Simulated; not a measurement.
## CoIr under changes of volume

One of the cells (12.649 Å³/atom); the others are scaled copies at fixed shape and fractional positions:

```
Ir Co
1.0
     1.32421    0.76453    4.16478
    -1.32421    0.76453    4.16478
     0.00000   -1.52907    4.16478
Ir Co
1 1
Direct
  0.50000 0.50000 0.50000
  0.00000 0.00000 0.00000
```

The cell comes from a database or a generator and needn't be the stable form of this composition.

- Program: an electronic-structure code
- Functional: LDA
- Potentials or basis: all-electron LAPW, scalar-relativistic
- Cutoff: 300 eV (chosen from the basis error)
- Basis error allowed: 0.001 eV/atom
- k mesh: 12 × 12 × 12
- Occupations: fermi-dirac, width 0.05 eV
- Spin: collinear spin, ferromagnetic start
- Starting moments: [0.6, 2.0] μB

```csv
volume (Å³/atom),energy over the lowest point (meV/atom),pressure (GPa),moment (μB per cell)
11.890,3.82,5.9,1.11
12.143,0.00,-1.1,1.22
12.396,6.55,-7.2,1.31
12.649,22.34,-12.6,1.40
12.902,?,?,?
13.155,77.23,-21.5,1.58
13.408,114.34,-25.2,1.67
```

Problem. What does the run at 12.902 Å³/atom give?

Solution. Energy over the lowest point 46.25 meV/atom; pressure -17.4 GPa; moment 1.49 μB per cell.

Worked out: A Birch-Murnaghan fit of order 3 (a polynomial in V^(-2/3)) to the other rows has its minimum at 12.10 Å³/atom with B0 = V·E''(V) = 323 GPa and B' = 5.2 at fixed shape and positions, which overstates the stiffness. It gives 46.24 meV/atom at 12.902 Å³/atom, against the run's 46.25, and -dE/dV = -17.5 GPa, against -17.4. A straight line through the other rows of the moment, of slope 0.364 μB per Å³/atom, gives 1.49 μB, against the run's 1.49.

Energies are extrapolated to zero smearing.

The runs don't all hold the same shells in valence.

Time and hardware: 7 timed runs behind this (LDA single point; inputs of 2 atoms) needed 98 s to 2.7 min of wall time each (median 2 min), on 2 threads of AMD EPYC (Zen 3). Launch command: `dft run input.yaml --threads 2 --pin off --max-ram 6144MiB --backend cpu --events-out ev --progress --plain --runs-dir out`. The hosts were shared with other jobs. The program was a development build.
